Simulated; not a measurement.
# Al3GaN4: structure and electronic properties, part 2 of 3

The task, for Al3GaN4: find the equilibrium cell, compute bands, density of states and charges and locate the band edges and the effective masses.

DFT PBE, scalar-relativistic, plane waves, PAW. The steps go on from the part before.

### Step 3. Full relaxation

input.yaml reads:

```yaml
crystal:
  lattice:
    - [5.0376935905, 0.0, 0.0]
    - [0.0, 3.12543778, 0.0]
    - [-0.0033559659, 0.0, 5.4111720837]
  atoms:
    - { symbol: Al, position: [0.50009873, 0.5, 0.16728039] }
    - { symbol: Al, position: [0.00076357, 0.5, 0.83496431] }
    - { symbol: Al, position: [0.00088655, 0.0, 0.3315828] }
    - { symbol: Ga, position: [0.49971489, 0.0, 0.66616374] }
    - { symbol: "N", position: [0.11013543, 0.0, 0.66629554] }
    - { symbol: "N", position: [0.12258652, 0.5, 0.16717386] }
    - { symbol: "N", position: [0.62590355, 0.5, 0.84127752] }
    - { symbol: "N", position: [0.62350976, 0.0, 0.32526284] }
basis:
  ecutwfc: 420
kpoints:
  mp_grid: { grid: [6, 8, 4] }
hamiltonian:
  xc: pbe
scf:
  occupations: { method: gaussian, width: 0.02 }
output:
  forces: true
  stress: true
  eigenvalues: true
  write_density: true
  write_potential: true
  elf: true
  volumetric_format: npy
relax:
  adjacent_minimum: "off"
  f_tol: 0.005
  max_steps: 80
  cell: { stress_tol: 0.05 }
```

On the command line:

```bash
dft run input.yaml --threads 2 --pin off --max-ram 5120MiB --backend cpu --events-out ev --progress --plain --runs-dir out
```

What it wrote:

```text
Warning: RAYON_NUM_THREADS=2 ignored (pool sized by the plan → 2); use --threads N
Engine: dft, x86_64-unknown-linux-gnu
Pseudopotentials: kind: paw
Pseudopotential: Al, paw, valence charge 3, recommended cutoff 420 eV (normal), Al.paw
Pseudopotential: Ga, paw, valence charge 13, recommended cutoff 420 eV (normal), Ga.paw
Pseudopotential: N, paw, valence charge 5, recommended cutoff 420 eV (normal), N.paw
Functional definition: PBE
  parameter kappa = 0.804
  parameter beta = 0.06672455060314922
  exchange = pbe_x(kappa = kappa, mu = beta*pi^2/3)
  correlation = pbe_c(beta = beta)
Crystal: 8 atoms, lattice volume = 85.199 Å³
Basis set: ecut = 420 eV, 1681 PW (Γ), exchange–correlation on 72×48×80 points (8 copies of the dense FFT grid, shifted against one another)
Bands: 29, of which v1, the nominal top of the filled ones, is band 21 counted from 1 (20 counted from 0)
Symmetry: 2 space group operations
Space group: Pm (ITA 6), of the structure as read, at distance tolerance 4.4e-5 Å
k-points: 70 of 192 (time reversal used)
Non-local potential: Al, projectors of the file, l = 0: 2, l = 1: 2, l = 2: 1
Non-local potential: Ga, projectors of the file, l = 0: 2, l = 1: 2, l = 2: 3, l = 3: 1
Non-local potential: N, projectors of the file, l = 0: 2, l = 1: 2, l = 2: 1
PAW form: soft (Blöchl's): semilocal exchange-correlation on the pseudo side does not see the compensation charge
PAW one-centre angular grid: Al, 110 points (default); XC on 64 Gauss nodes
PAW one-centre angular grid: Ga, 590 points (default); XC on 64 Gauss nodes
PAW one-centre angular grid: N, 110 points (default); XC on 64 Gauss nodes
Initial density: superposition of atomic densities (neutral atoms: chi_scale 0, normalization atom), corrected by the library's trained network
Initial wavefunctions: pseudopotential atomic-orbital guess
Functional: x = pbe(κ = 0.804, μ = 0.2195149727645171), c = pbe(β = 0.06672455060314922)
SCF iter   1: F=—  HF=-6940.606949 eV  |F-HF|=—  |Δ(HF+E_count)|=         —  Δρ=1.40e-3  dr2=3.21e-3  ethr=1.77e-3  ⟨swp⟩=6.8  Hψ=9961  notcnv=0  defer=3
preconditioner: auto → Resta (q_TF=auto, 2.425 Å⁻¹)  ε∞=4.1  [insulator: Δε(μ)=3.565 eV  Ē_g=14.764 eV  σ=0.020 eV  W_gap=1.00  n_scr=20 (ndim 8)  ℏωp=26.1 eV  f_vac=0.000  D(μ)=0.00/eV (n_scr^D=0)  ε∞_Penn≈4.1]
SCF iter   2: F=—  HF=-6940.606860 eV  |F-HF|=—  |Δ(HF+E_count)|=   8.97e-5  Δρ=7.77e-4  dr2=7.80e-4  ethr=7.64e-6  ⟨swp⟩=2.1  Hψ=4184  notcnv=0  defer=159
SCF iter   3: F=—  HF=-6940.606815 eV  |F-HF|=—  |Δ(HF+E_count)|=   4.43e-5  Δρ=2.96e-4  dr2=1.74e-4  ethr=1.86e-6  ⟨swp⟩=2.8  Hψ=3501  notcnv=0  defer=159
SCF iter   4: F=—  HF=-6940.606776 eV  |F-HF|=—  |Δ(HF+E_count)|=   3.96e-5  Δρ=8.78e-5  dr2=8.78e-6  ethr=4.14e-7  ⟨swp⟩=2.0  Hψ=3006  notcnv=0  defer=159
SCF iter   5: F=—  HF=-6940.606401 eV  |F-HF|=—  |Δ(HF+E_count)|=   3.74e-4  Δρ=4.88e-5  dr2=1.51e-6  ethr=2.09e-8  ⟨swp⟩=2.0  Hψ=3250  notcnv=0  defer=159
SCF iter   6: F=—  HF=-6940.606401 eV  |F-HF|=—  |Δ(HF+E_count)|=   5.25e-8  Δρ=1.53e-5  dr2=1.69e-7  ethr=3.59e-9  ⟨swp⟩=2.0  Hψ=3260  notcnv=0  defer=159
SCF iter   7: F=-6940.606401 eV  HF=-6940.606401 eV  |F-HF|=6.40e-9  |Δ(HF+E_count)|=   1.88e-8  Δρ=5.19e-6  dr2=1.68e-8  ethr=2.38e-10  ⟨swp⟩=11.7  Hψ=12931  notcnv=0
SCF 1 converged in 7 iterations: F = -6940.606401 eV  dr2 = 1.68e-8
relax step   1: F+E_penalty+E_count = -6940.60640136 eV  Δ(F+E_penalty+E_count) = +0.000e0 eV  max|allowed force component| = 2.330e-2 eV/Å  Δτ_max = 0.0000 Å  P = +5.011 GPa  Ω = 85.199 Å³  (7 SCF iters, dr2 threshold 1.00e-7 eV, accepted)
Crystal: 8 atoms, lattice volume = 86.330 Å³
Basis set: ecut = 420 eV, 1695 PW (Γ), exchange–correlation on 72×48×80 points (8 copies of the dense FFT grid, shifted against one another)
Initial density: handed on by an earlier stage of this run
Initial wavefunctions: those handed on with the density
iter 1 solved again at ethr=1.99e-5 eV; its pass at ethr=3.10e-3 eV (dr2=8.37e-3 eV) is discarded
SCF iter   1: F=—  HF=-6940.631223 eV  |F-HF|=—  |Δ(HF+E_count)|=         —  Δρ=2.96e-3  dr2=8.51e-3  ethr=1.99e-5  ⟨swp⟩=1.8  Hψ=9038  notcnv=0
preconditioner: auto → Resta (q_TF=auto, 2.420 Å⁻¹)  ε∞=4.1  [insulator: Δε(μ)=3.450 eV  Ē_g=14.643 eV  σ=0.020 eV  W_gap=1.00  n_scr=20 (ndim 8)  ℏωp=25.9 eV  f_vac=0.000  D(μ)=0.00/eV (n_scr^D=0)  ε∞_Penn≈4.1]
SCF iter   2: F=—  HF=-6940.628799 eV  |F-HF|=—  |Δ(HF+E_count)|=   2.42e-3  Δρ=6.45e-4  dr2=3.18e-4  ethr=1.99e-5  ⟨swp⟩=2.0  Hψ=3407  notcnv=0
SCF iter   3: F=—  HF=-6940.628407 eV  |F-HF|=—  |Δ(HF+E_count)|=   3.93e-4  Δρ=3.59e-4  dr2=9.37e-5  ethr=7.57e-7  ⟨swp⟩=1.0  Hψ=2030  notcnv=0
SCF iter   4: F=—  HF=-6940.628423 eV  |F-HF|=—  |Δ(HF+E_count)|=   1.65e-5  Δρ=5.06e-5  dr2=2.05e-6  ethr=2.23e-7  ⟨swp⟩=2.0  Hψ=3502  notcnv=0
SCF iter   5: F=-6940.628425 eV  HF=-6940.628426 eV  |F-HF|=1.91e-7  |Δ(HF+E_count)|=   2.33e-6  Δρ=1.90e-5  dr2=2.80e-7  ethr=1.90e-9  ⟨swp⟩=9.8  Hψ=14423  notcnv=0
SCF 2 converged in 5 iterations: F = -6940.628425 eV  dr2 = 2.80e-7
  Residual-converged pass: ⟨swp⟩=1.0  Hψ=2312  notcnv=0  max |occ|·‖R‖ = 7.1e-9 eV (tolerance 1.0e-8 eV)  dr2=2.80e-7  dr2_onsite=1.06e-7  max |Δocc| = 0.0e0
relax step   2: F+E_penalty+E_count = -6940.62842539 eV  Δ(F+E_penalty+E_count) = -2.202e-2 eV  max|allowed force component| = 1.835e-2 eV/Å  Δτ_max = 0.0017 Å  P = +2.262 GPa  Ω = 86.330 Å³  energy of the carried Pulay correction = -3.550e-3 eV  (5 SCF iters, dr2 threshold 8.00e-7 eV, accepted)
Crystal: 8 atoms, lattice volume = 87.283 Å³
Basis set: ecut = 420 eV, 1701 PW (Γ), exchange–correlation on 72×48×80 points (8 copies of the dense FFT grid, shifted against one another)
iter 1 solved again at ethr=1.35e-5 eV; its pass at ethr=3.10e-3 eV (dr2=5.67e-3 eV) is discarded
SCF iter   1: F=—  HF=-6940.634378 eV  |F-HF|=—  |Δ(HF+E_count)|=         —  Δρ=2.40e-3  dr2=5.77e-3  ethr=1.35e-5  ⟨swp⟩=1.8  Hψ=9072  notcnv=0
preconditioner: auto → Resta (q_TF=auto, 2.415 Å⁻¹)  ε∞=4.1  [insulator: Δε(μ)=3.368 eV  Ē_g=14.567 eV  σ=0.020 eV  W_gap=1.00  n_scr=20 (ndim 8)  ℏωp=25.8 eV  f_vac=0.000  D(μ)=0.00/eV (n_scr^D=0)  ε∞_Penn≈4.1]
SCF iter   2: F=—  HF=-6940.632737 eV  |F-HF|=—  |Δ(HF+E_count)|=   1.64e-3  Δρ=5.35e-4  dr2=2.25e-4  ethr=1.35e-5  ⟨swp⟩=2.0  Hψ=3402  notcnv=0
SCF iter   3: F=—  HF=-6940.632365 eV  |F-HF|=—  |Δ(HF+E_count)|=   3.73e-4  Δρ=2.96e-4  dr2=6.66e-5  ethr=5.35e-7  ⟨swp⟩=1.0  Hψ=2030  notcnv=0
SCF iter   4: F=—  HF=-6940.632377 eV  |F-HF|=—  |Δ(HF+E_count)|=   1.20e-5  Δρ=5.38e-5  dr2=1.91e-6  ethr=1.59e-7  ⟨swp⟩=2.0  Hψ=3502  notcnv=0
SCF iter   5: F=—  HF=-6940.632378 eV  |F-HF|=—  |Δ(HF+E_count)|=   1.77e-6  Δρ=3.19e-5  dr2=6.53e-7  ethr=1.90e-9  ⟨swp⟩=10.0  Hψ=16976  notcnv=0
SCF iter   6: F=-6940.632378 eV  HF=-6940.632378 eV  |F-HF|=2.69e-8  |Δ(HF+E_count)|=   4.80e-7  Δρ=7.66e-6  dr2=4.20e-8  ethr=1.55e-9  ⟨swp⟩=9.0  Hψ=16145  notcnv=0
SCF 3 converged in 6 iterations: F = -6940.632378 eV  dr2 = 4.20e-8
relax step   3: F+E_penalty+E_count = -6940.63237794 eV  Δ(F+E_penalty+E_count) = -3.953e-3 eV  max|allowed force component| = 5.735e-3 eV/Å  Δτ_max = 0.0013 Å  P = +0.073 GPa  Ω = 87.283 Å³  energy of the carried Pulay correction = -6.506e-3 eV  (6 SCF iters, dr2 threshold 8.00e-7 eV, accepted)
[... 8 lines left out ...]
relax step   4: F+E_penalty+E_count = -6940.63228963 eV  Δ(F+E_penalty+E_count) = +8.832e-5 eV  max|allowed force component| = 1.286e-3 eV/Å  Δτ_max = 0.0003 Å  P = +0.001 GPa  Ω = 87.315 Å³  energy of the carried Pulay correction = -6.605e-3 eV  (4 SCF iters, dr2 threshold 1.63e-8 eV, accepted)
[... 10 lines left out ...]
relax step   5: F+E_penalty+E_count = -6940.63995539 eV  Δ(F+E_penalty+E_count) = -7.666e-3 eV  max|allowed force component| = 1.402e-3 eV/Å  Δτ_max = 0.0000 Å  P = +0.138 GPa  Ω = 87.315 Å³  stress off target by 1.46e-1 GPa  SCF on the basis re-selected at this cell (its energy is not comparable with the rows above)  (6 SCF iters)
[... 9 lines left out ...]
relax step   6: F+E_penalty+E_count = -6940.63979002 eV  Δ(F+E_penalty+E_count) = +1.654e-4 eV  max|allowed force component| = 9.810e-4 eV/Å  Δτ_max = 0.0002 Å  P = +0.001 GPa  Ω = 87.378 Å³  energy of the carried Pulay correction = -1.928e-4 eV  (4 SCF iters, dr2 threshold 5.36e-8 eV, accepted)
iter 1 solved again at ethr=3.68e-8 eV; its pass at ethr=3.10e-3 eV (dr2=1.55e-5 eV) is discarded
SCF iter   1: F=—  HF=-6940.640308 eV  |F-HF|=—  |Δ(HF+E_count)|=         —  Δρ=3.98e-5  dr2=6.33e-8  ethr=3.68e-8  ⟨swp⟩=3.0  Hψ=15892  notcnv=0
preconditioner: auto → Resta (q_TF=auto, 2.415 Å⁻¹)  ε∞=4.1  [insulator: Δε(μ)=3.374 eV  Ē_g=14.569 eV  σ=0.020 eV  W_gap=1.00  n_scr=20 (ndim 8)  ℏωp=25.7 eV  f_vac=0.000  D(μ)=0.00/eV (n_scr^D=0)  ε∞_Penn≈4.1]
SCF iter   2: F=—  HF=-6940.639967 eV  |F-HF|=—  |Δ(HF+E_count)|=   3.41e-4  Δρ=2.01e-5  dr2=2.37e-8  ethr=1.51e-10  ⟨swp⟩=2.3  Hψ=3546  notcnv=0
SCF iter   3: F=—  HF=-6940.639969 eV  |F-HF|=—  |Δ(HF+E_count)|=   2.20e-6  Δρ=1.08e-5  dr2=4.79e-9  ethr=5.64e-11  ⟨swp⟩=2.3  Hψ=3249  notcnv=0
SCF iter   4: F=—  HF=-6940.639970 eV  |F-HF|=—  |Δ(HF+E_count)|=   8.98e-7  Δρ=6.69e-7  dr2=3.16e-10  ethr=1.14e-11  ⟨swp⟩=2.2  Hψ=2930  notcnv=0
SCF iter   5: F=—  HF=-6940.639970 eV  |F-HF|=—  |Δ(HF+E_count)|=  5.09e-11  Δρ=3.78e-7  dr2=8.49e-11  ethr=1.00e-12  ⟨swp⟩=5.8  Hψ=8420  notcnv=0
SCF iter   6: F=-6940.639970 eV  HF=-6940.639970 eV  |F-HF|=2.54e-10  |Δ(HF+E_count)|=  1.01e-10  Δρ=2.45e-7  dr2=2.12e-11  ethr=1.00e-12  ⟨swp⟩=5.0  Hψ=8164  notcnv=0
SCF 7 converged in 6 iterations: F = -6940.639970 eV  dr2 = 2.12e-11
relax step   7: F+E_penalty+E_count = -6940.63997014 eV  Δ(F+E_penalty+E_count) = -1.801e-4 eV  max|allowed force component| = 9.435e-4 eV/Å  Δτ_max = 0.0000 Å  P = +0.003 GPa  Ω = 87.378 Å³  stress off target by 4.40e-3 GPa  SCF on the basis re-selected at this cell (its energy is not comparable with the rows above)  (6 SCF iters)
basis re-selected at this cell: Δ(F+E_penalty+E_count) = -1.801e-4 eV, ΔP = +0.002 GPa vs the last step (what re-selecting the basis moved, of the pressure what is left beyond the Pulay correction that the steps carried, after the strain that the cell walked since its last selection, with what the two solves' SCF thresholds leave and, on support functions, any second-order correction that the steps lacked; it is no measure of the basis error at this ecutwfc). This SCF's stress stands 4.40e-3 GPa from its target on what of the cell is left free (relax.cell.stress_tol is 5.00e-2 GPa) and its largest allowed force component is 9.43e-4 eV/Å (relax.f_tol is 5.00e-3 eV/Å): within both
SCF converged after 6 iterations
Free energy (F): -6940.639970 eV
Harris-Foulkes:  -6940.639970 eV  (|F-HF|=2.54e-10)
Internal energy: -6940.639970 eV  (E = F + TS)
E sigma→0 (E₀):  -6940.639970 eV
Fermi energy:    9.211060 eV
--- Per-component energies (eV) ---
  E_band       = 18.197660
  E_kinetic    = 721.893431
  E_local      = -3184.323730  (includes V_loc(G=0)·N_el)
  E_nonlocal   = 640.158525
  E_hartree    = 1402.112759
  E_xc         = -433.237274
  E_vxc        = -456.650278  (∫ρ·V_xc dr)
  E_paw        = -3905.581257  (= ΣΔE_a)
  E_vpaw       = -507.106099  (= ΣTr[D̂ρ^β])
  E_aug_tail   = 0.000343  (compensation charges beyond the density's cutoff)
  E_ewald      = -2181.662768
  E_smearing   = -0.000000  (= −TS)
  E_closure    = 0.000000  (closes the sum)
  Σ components = -6940.639970   (vs F -6940.639970, Δ=0.00e0)
--- Forces (eV/Å), atoms counted from 1 ---
  atom   1  Al    -0.00019047    -0.00000000     0.00041967
  atom   2  Al    -0.00050799    -0.00000000     0.00044452
  atom   3  Al     0.00036751    -0.00000000    -0.00048327
  atom   4  Ga    -0.00007445    -0.00000000    -0.00053501
  atom   5  N     -0.00094600    -0.00000000     0.00019050
  atom   6  N      0.00050755    -0.00000000    -0.00026452
  atom   7  N      0.00023430     0.00000000     0.00075757
  atom   8  N      0.00058943     0.00000000    -0.00053003
  max |Σ_I F_I| component: 2.01e-5 eV/Å
--- Stress (GPa, compression-positive) ---
        0.003547      -0.000000      -0.001109
       -0.000000       0.004397      -0.000000
       -0.001134      -0.000000       0.001417
  P = ⅓ Tr σ = 0.0031 GPa (0.031 kbar)
--- Band table (eV; the first three rows and the last of 70) ---
  k-point 0: bands = ["-7.6697", "-6.4136", "-6.3654", "-5.4477", "-5.3787", "-5.2970", "-5.2240", "-4.5615", "-4.2327", "1.3600", "1.9991", "3.2262", "4.0745", "5.3709", "5.7005", "6.6284", "6.6696", "6.8124", "7.4418", "7.5193", "7.5238", "10.8983", "13.0158", "13.4253", "13.4674", "15.0318", "17.3146", "17.6775", "17.9943"]
  k-point 1: bands = ["-7.4950", "-6.5775", "-6.3036", "-5.6368", "-5.3789", "-5.2987", "-5.2241", "-4.6194", "-4.2011", "1.6098", "2.5152", "3.3172", "3.7981", "5.5234", "5.7898", "6.3062", "6.4162", "6.5652", "6.8739", "7.4216", "7.4508", "11.7739", "13.3463", "13.7896", "14.1036", "15.0259", "16.8567", "17.1991", "17.6325"]
  k-point 2: bands = ["-7.1205", "-6.9399", "-6.2716", "-5.7903", "-5.3792", "-5.3026", "-5.2241", "-4.5998", "-4.2491", "2.1561", "2.4375", "3.8603", "4.1698", "4.8549", "5.2710", "5.8674", "6.0038", "6.9728", "6.9901", "7.1307", "7.3331", "12.9080", "13.2275", "14.4379", "14.8616", "15.3366", "15.6438", "16.5702", "17.3742"]
  k-point 69: bands = ["-6.5625", "-6.1136", "-5.9261", "-5.3732", "-5.2801", "-5.2519", "-4.7414", "-4.5802", "-4.0598", "1.2557", "1.9555", "1.9985", "2.1384", "5.9447", "5.9487", "5.9610", "5.9972", "6.0467", "6.1256", "6.1625", "6.3801", "12.2152", "12.6624", "12.6928", "12.7462", "15.2043", "16.4244", "16.4686", "16.9927"]
--- Relaxed structure (5 steps of the walk, 5 accepted, 2 SCFs on fresh bases) ---
  F+E_penalty+E_count = -6940.63997014 eV   max|allowed force component| = 9.435e-4 eV/Å   (the final SCF, on the basis selected at the relaxed cell)
  cell:  # Å, volume = 87.3782 Å³
    - [5.083003654540978, -3.969021675366222e-20, -0.00017874884538199694]
    - [-2.4624225493232654e-20, 3.151055961102309, 5.672011263805098e-18]
    - [-0.0035781508685506407, 9.820164024252367e-18, 5.455398170740342]
  atoms:
    - { symbol: Al, position: [0.5001730949504399, 0.49999999999999994, 0.16729923786984077] }
    - { symbol: Al, position: [0.0006527177330821151, 0.49999999999999994, 0.8350343123693813] }
    - { symbol: Al, position: [0.0009449663688834255, -3.809979604810611e-20, 0.33148369354598417] }
    - { symbol: Ga, position: [0.4994078357460033, 2.1752777483653654e-20, 0.6662203240467668] }
    - { symbol: N, position: [0.11009611536463515, -8.53292675207831e-21, 0.6662733438677237] }
    - { symbol: N, position: [0.12282903665378851, 0.49999999999999994, 0.16716834581967388] }
    - { symbol: N, position: [0.625835540194903, 0.49999999999999994, 0.8412341537342255] }
    - { symbol: N, position: [0.6236596929882648, 9.514235977546167e-21, 0.325287588746403] }
```

Run time: 3 min. Hardware: 2 threads of Intel Xeon at 2.50GHz (Skylake/Cascade Lake), shared host; peak memory 0.48 GiB.

Relaxation path:

| step | energy from step 1 (eV/cell) | largest force component (eV/Å) | pressure (GPa) | volume (Å³) |
| --- | --- | --- | --- | --- |
| 1 | 0.0000 | 0.0233 | 5.01 | 85.20 |
| 2 | -0.0220 | 0.0184 | 2.26 | 86.33 |
| 3 | -0.0260 | 0.0057 | 0.07 | 87.28 |
| 4 | -0.0259 | 0.0013 | 0.00 | 87.32 |
| 5 | -0.0336 | 0.0014 | 0.14 | 87.32 |
| 6 | -0.0334 | 0.0010 | 0.00 | 87.38 |
| 7 | -0.0336 | 0.0009 | 0.00 | 87.38 |

Step 1 is the start. Steps 5, 7 each repeat the geometry before them on a plane-wave basis chosen anew, so the energy can jump there without any move.

|  | before | after | change |
| --- | --- | --- | --- |
| a (Å) | 5.038 | 5.083 | +0.9 % |
| b (Å) | 3.125 | 3.151 | +0.8 % |
| c (Å) | 5.411 | 5.455 | +0.8 % |
| volume (Å³/atom) | 10.65 | 10.92 | +2.6 % |
| shortest distance (Å) | 1.875 | 1.890 | +0.8 % |
| space group (0.01 Å) | Pm | Pm | same |

Forces and stress were held to the start's 2 operations: a distortion of lower symmetry was not tested.

Density in a lattice plane of the grid's cell (edges 5.08 and 5.46 Å, at 0.000 of the third edge), which holds Al and Ga and N.

Values in e/Å³, 12 rows by 12 columns:
```
 0.11  0.13  0.11  0.07  0.06  0.08  0.11  0.11  0.08  0.06  0.05  0.07
 0.35  0.54  0.44  0.24  0.17  0.29  0.43  0.31  0.16  0.09  0.08  0.15
 1.05  2.43  1.93  0.75  0.48  1.78  6.11  1.71  0.34  0.12  0.10  0.29
 1.76  3.60  3.21  1.25  0.75  8.42 48.04  8.07  0.51  0.12  0.11  0.38
 1.13  2.55  2.02  0.77  0.49  2.08  8.13  2.03  0.38  0.14  0.11  0.31
 0.48  0.72  0.54  0.27  0.19  0.34  0.64  0.70  0.51  0.27  0.17  0.23
 0.12  0.19  0.19  0.12  0.11  0.26  0.84  2.03  1.95  0.85  0.34  0.14
 0.06  0.07  0.11  0.09  0.10  0.30  1.37  3.49  3.51  1.62  0.50  0.11
 0.08  0.12  0.14  0.10  0.10  0.26  0.95  2.55  2.39  1.00  0.37  0.12
 0.13  0.16  0.13  0.09  0.08  0.15  0.34  0.59  0.53  0.29  0.16  0.12
 0.09  0.10  0.08  0.06  0.05  0.07  0.11  0.14  0.12  0.08  0.06  0.07
 0.07  0.07  0.06  0.04  0.04  0.05  0.06  0.07  0.06  0.04  0.04  0.05
```
Columns run along the first of these edges and rows up along the second, over one cell in 12 and 12 even steps from the bottom left corner. Atoms in the plane (fractional): Al at (0.00, 0.33), Ga at (0.50, 0.67), N at (0.11, 0.67), N at (0.62, 0.33).

ELF in the same plane.

Ten even steps from ' ' (0.00) to '@' (0.88):
```
......                                      
--------::....    ............          ..::
**####****==--::....::::........      ..::==
%%@@%%%%%%##++--::::::::::::......    ..==**
@@%%%%%%%%%%##--::..      ..::....    ::++##
%%**----**@@##==::    ..    ::::..    ::++%%
%%++....**@@%%==::    ::    ::::..    ::++%%
@@%%****%%@@##--::..      ..::::..    ::++%%
@@@@@@@@@@%%**--::::......::----::....::==%%
@@@@@@@@%%**==::..::::--==++******==::..--**
==**####**==::....::==**%%%%%%%%%%##++--..::
    ..::::..    ..==##%%%%##**%%@@@@%%++..  
                ::++##%%**::..++@@@@@@**..  
        ....    ::++%%%%##--..++@@@@@@**..  
      ......    ::++##@@%%####%%@@@@%%++..  
    ........    ..==**%%@@%%%%%%%%##**--..  
..........      ..::==**######**++==--......
........          ..::--====----::....    ..
                      ......                
                                            
```
Columns run along the first of these edges and rows up along the second, over one cell in 22 and 20 even steps from the bottom left corner. Atoms in the plane (fractional): Al at (0.00, 0.33), Ga at (0.50, 0.67), N at (0.11, 0.67), N at (0.62, 0.33).

Both are smooth fields of the valence electrons: close to the nuclei they are not physical.

Maxima of ELF outside the ion cores: 0.90 on the N–Al line, 0.7 Å from N; 0.83 in the shell around N, 0.7 Å from N.

[end of part 2 of 3]
